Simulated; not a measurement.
# C₂H₄ClGeN: trial inputs and their diagnosis

3 inputs were typed for C₂H₄ClGeN. Each is run as it stands; the log then has to tell whether the result can be used.

Computed with an electronic-structure code, Gaussian basis. Level: the settings change from run to run.

### Step 1. The molecule

The geometry comes from an earlier relaxation with PBE0-D4 in a triple-zeta def2 set; it is a stationary point, not always the lowest conformer.

9 atoms, charge 0, spin multiplicity 1.

Atoms are counted from 1 here; the program's logs count them from 0.

Bond lengths: C1–Ge2 1.930 Å, C1–H6 1.091 Å, C1–H7 1.090 Å, C1–H8 1.090 Å, Ge2–Cl3 2.144 Å, Ge2–C4 1.928 Å, Ge2–H9 1.529 Å, C4–N5 1.151 Å. Angles: Ge2–C1–H6 109.7°, Ge2–C1–H7 109.4°, Ge2–C1–H8 109.6°, H6–C1–H7 109.4°, H6–C1–H8 109.5°, H7–C1–H8 109.4°, C1–Ge2–Cl3 109.7°, C1–Ge2–C4 109.0°, C1–Ge2–H9 116.4°, Cl3–Ge2–C4 105.8°, Cl3–Ge2–H9 108.0°, C4–Ge2–H9 107.4°, Ge2–C4–N5 177.8°.

As a file:

```
C    -1.1313   -0.6352    0.2788
Ge    0.5792   -0.1266   -0.4568
Cl    2.1239   -1.3495    0.3895
C     0.9845    1.6791    0.0855
N     1.1840    2.7663    0.4081
H    -1.9096    0.0221   -0.1112
H    -1.0974   -0.5502    1.3646
H    -1.3548   -1.6659    0.0035
H     0.7102   -0.1865   -1.9793
```

### Step 2. Attempt 1

in.yaml reads:

```yaml
crystal:
  periodic: [false, false, false]
  atoms:
    - {symbol: C, position_ang: [-0.678790, -0.381145, 0.167303]}
    - {symbol: Ge, position_ang: [0.405411, -0.075941, -0.319770]}
    - {symbol: Cl, position_ang: [1.486700, -0.944666, 0.272680]}
    - {symbol: C, position_ang: [0.590708, 1.175354, 0.051300]}
    - {symbol: N, position_ang: [0.828791, 1.936381, 0.285698]}
    - {symbol: H, position_ang: [-1.145774, 0.015496, -0.066732]}
    - {symbol: H, position_ang: [-0.658428, -0.330121, 0.955221]}
    - {symbol: H, position_ang: [-0.812908, -1.166106, 0.002460]}
    - {symbol: H, position_ang: [0.497174, -0.130529, -1.385514]}
basis:
  gaussian: {orbitals: cc-pVTZ-DK}
magnetization: {spin_polarized: true, initial_magnetization: 0}
hamiltonian: {xc: {name: PBE0}, dispersion: d4}
```

Launch:

```console
dft run in.yaml --threads 4 --pin off --events-out ev --progress --plain --max-ram 10444MiB
```

The program printed:

```text
Functional definition: PBE0
  name "PBE0"
  cite "Adamo & Barone, J. Chem. Phys. 110, 6158 (1999) doi:10.1063/1.478522"
  cite "Perdew, Burke & Ernzerhof, Phys. Rev. Lett. 77, 3865 (1996) doi:10.1103/PhysRevLett.77.3865"
  parent pbe
  parameter a = 0.25
  parameter kappa = 0.804
  parameter beta = 0.06672455060314922
  exchange = (1 - a)*pbe_x(kappa = kappa, mu = beta*pi^2/3) + a*exact_x
  correlation = pbe_c(beta = beta)
1490 factors; their error is unknown
mean field evaluation 1: about -73197.8849 eV, gradient 8.7e1 eV
mean field evaluation 2: about -73192.1156 eV, gradient 8.7e1 eV
mean field evaluation 4: about -73221.9945 eV, gradient 8.3e0 eV
mean field evaluation 8: about -73222.1377 eV, gradient 1.5e-1 eV
mean field evaluation 16: about -73222.4839 eV, gradient 2.1e-4 eV
mean field -73222.48386495 eV, -2690.8766500549 hartree, gradient 1.2e-5 eV, S^2 0.000000; 0 other end points of the search recorded, 0 dependent functions left out
reference -73222.48388995 eV, -2690.8766509734 hartree; 36, 36 occupied and 187, 187 virtual orbitals, 1490 factors
Total energy: -73222.70894161 eV, -2690.8849214694 hartree
Relativity: scalar
```

Wall time 7.5 s (4 threads of Arm Neoverse V2, shared host); peak memory 0.93 GiB.

Diagnosis: It ended without an error, which proves nothing about the input. The geometry is squeezed well below its size. The shortest distance is 0.66 Å (C1–H6), against 1.09 Å in the relaxed molecule. Its energy is no property of the relaxed molecule. Cure: use the relaxed coordinates.

### Step 3. Attempt 2

in.yaml reads:

```yaml
crystal:
  periodic: [false, false, false]
  atoms:
    - {symbol: C, position_ang: [-1.131317, -0.635241, 0.278838]}
    - {symbol: Ge, position_ang: [0.579159, -0.126568, -0.456814]}
    - {symbol: Cl, position_ang: [2.123857, -1.349523, 0.389544]}
    - {symbol: C, position_ang: [0.984513, 1.679077, 0.085500]}
    - {symbol: N, position_ang: [1.183987, 2.766259, 0.408139]}
    - {symbol: H, position_ang: [-1.909623, 0.022137, -0.111219]}
    - {symbol: H, position_ang: [-1.097379, -0.550202, 1.364602]}
    - {symbol: H, position_ang: [-1.354846, -1.665865, 0.003515]}
    - {symbol: H, position_ang: [0.710249, -0.186471, -1.979306]}
basis:
  gaussian: {orbitals: cc-pVTZ-DK, final_grid: {core_spheres: 5, valence_spheres: 4, degree: 11}}
magnetization: {spin_polarized: true, initial_magnetization: 4}
hamiltonian: {xc: {name: PBE0-DH}}
accuracy: high
output: {forces: true}
```

Same command.

The program printed, cut to the lines that bear on the results:

```text
Functional definition: PBE0-DH
  name "PBE0-DH"
  cite "Brémond & Adamo, J. Chem. Phys. 135, 024106 (2011) doi:10.1063/1.3604569"
  cite "Perdew, Burke & Ernzerhof, Phys. Rev. Lett. 77, 3865 (1996) doi:10.1103/PhysRevLett.77.3865"
[...]
3731 factors; integrals over basis functions are off by at most 4.4e-9 eV
[...]
mean field -73271.51498619 eV, -2692.6785105260 hartree, gradient 5.2e-8 eV, S^2 6.024206; 5 other end points of the search recorded, 0 dependent functions left out
17 core orbitals not correlated: weight in the atoms' cores, before any rotation towards them, 1.000 or more for the frozen orbitals, at most 0.000 for the correlated occupied ones
reference -73271.51498787 eV, -2692.6785105875 hartree; 21, 17 occupied and 185, 189 virtual orbitals, 3731 factors
second order -26.10897700 eV of doubles, -0.00000000 eV of singles
[...]
Total energy: -73274.77860999 eV, -2692.7984464884 hartree
Relativity: scalar
Atom 0 at    -1.131317    -0.635241     0.278838 Å, force     0.019103    -0.150887    -0.068306 eV/Å
Atom 1 at     0.579159    -0.126568    -0.456814 Å, force    -0.015060     2.012870     0.384036 eV/Å
Atom 2 at     2.123857    -1.349523     0.389544 Å, force     0.212231    -0.289823     0.041404 eV/Å
Atom 3 at     0.984513     1.679077     0.085500 Å, force    -5.573532   -30.298230    -9.113444 eV/Å
Atom 4 at     1.183987     2.766259     0.408139 Å, force     5.268805    28.910252     8.642933 eV/Å
Atom 5 at    -1.909623     0.022137    -0.111219 Å, force     0.177979    -0.050004     0.031853 eV/Å
Atom 6 at    -1.097379    -0.550202     1.364602 Å, force    -0.012357     0.003587    -0.130435 eV/Å
Atom 7 at    -1.354846    -1.665865     0.003515 Å, force    -0.070139     0.032083     0.065633 eV/Å
Atom 8 at     0.710249    -0.186471    -1.979306 Å, force    -0.007030    -0.169848     0.146326 eV/Å
Dipole moment:    -0.477388    -0.011841    -0.143395 e Å
```

Run time: 83 s. Hardware: 4 threads of Arm Neoverse V2, shared host; peak memory 1.9 GiB.

What is wrong: It ended without an error, which proves nothing about the input. The spin is set far too high for this molecule. It asks for 4 unpaired electrons; the ground state has 0. Its energy belongs to an excited spin state, not the ground state. Fix: set initial_magnetization back to that of the ground state.

### Step 4. Attempt 3

in.yaml reads:

```yaml
crystal:
  periodic: [false, false, false]
  atoms:
    - {symbol: C, position_ang: [-1.131317, -0.635241, 0.278838]}
    - {symbol: Ge, position_ang: [0.579159, -0.126568, -0.456814]}
    - {symbol: Cl, position_ang: [2.123857, -1.349523, 0.389544]}
    - {symbol: C, position_ang: [0.984513, 1.679077, 0.085500]}
    - {symbol: N, position_ang: [1.183987, 2.766259, 0.408139]}
    - {symbol: H, position_ang: [-1.909623, 0.022137, -0.111219]}
    - {symbol: H, position_ang: [-1.097379, -0.550202, 1.364602]}
    - {symbol: H, position_ang: [-1.354846, -1.665865, 0.003515]}
    - {symbol: H, position_ang: [0.710249, -0.186471, -1.979306]}
basis:
  gaussian: {orbitals: def2-mTZVP}
hamiltonian: {xc: {name: PBE0}, dispersion: d2}
output: {forces: true}
```

Same command.

The program printed:

```text
Error: YAML parse error: error: line 15 column 45: hamiltonian.dispersion: `d2` is not `none`, `rvv10`, `d3bj`, `d3bjatm`, `d4` or a map `{method: …, s8: …, a1: …, a2_bohr: …}` (numbers without units, a2 in bohr) or `{method: …, functional: …}`
  --> <input>:15:45
   |
13 | basis:
14 |   gaussian: {orbitals: def2-mTZVP}
15 | hamiltonian: {xc: {name: PBE0}, dispersion: d2}
   |                                             ^ hamiltonian.dispersion: `d2` is not `none`, `rvv10`, `d3bj`, `d3bjatm`, `d4` or a map `{method: …, s8: …, a1: …, a2_bohr: …}` (numbers without units, a2 in bohr) or `{method: …, functional: …}`
16 | output: {forces: true}
   |
```

It took 0.05 s on 4 threads of Arm Neoverse V2, shared host.

Diagnosis: Refused before any calculation. d2 isn't among the dispersion terms that the program offers. Fix: name d3bj, d3bjatm, d4 or rvv10, or leave the key out.

### Step 5. Summary

| attempt | level | ended | cause | time |
| --- | --- | --- | --- | --- |
| 1 | PBE0/cc-pVTZ-DK | converged | the geometry is squeezed well below its size | 7.5 s |
| 2 | PBE0-DH/cc-pVTZ-DK | converged | the spin is set far too high for this molecule | 83 s |
| 3 | PBE0/def2-mTZVP | refused | d2 isn't among the dispersion terms that the program offers | 0.05 s |

**Reading.** 2 converged, 1 refused. A refusal costs next to no computing time. The dangerous case is the input that converges on a wrong geometry, charge, spin, basis or grid: often only a look at the input shows it.
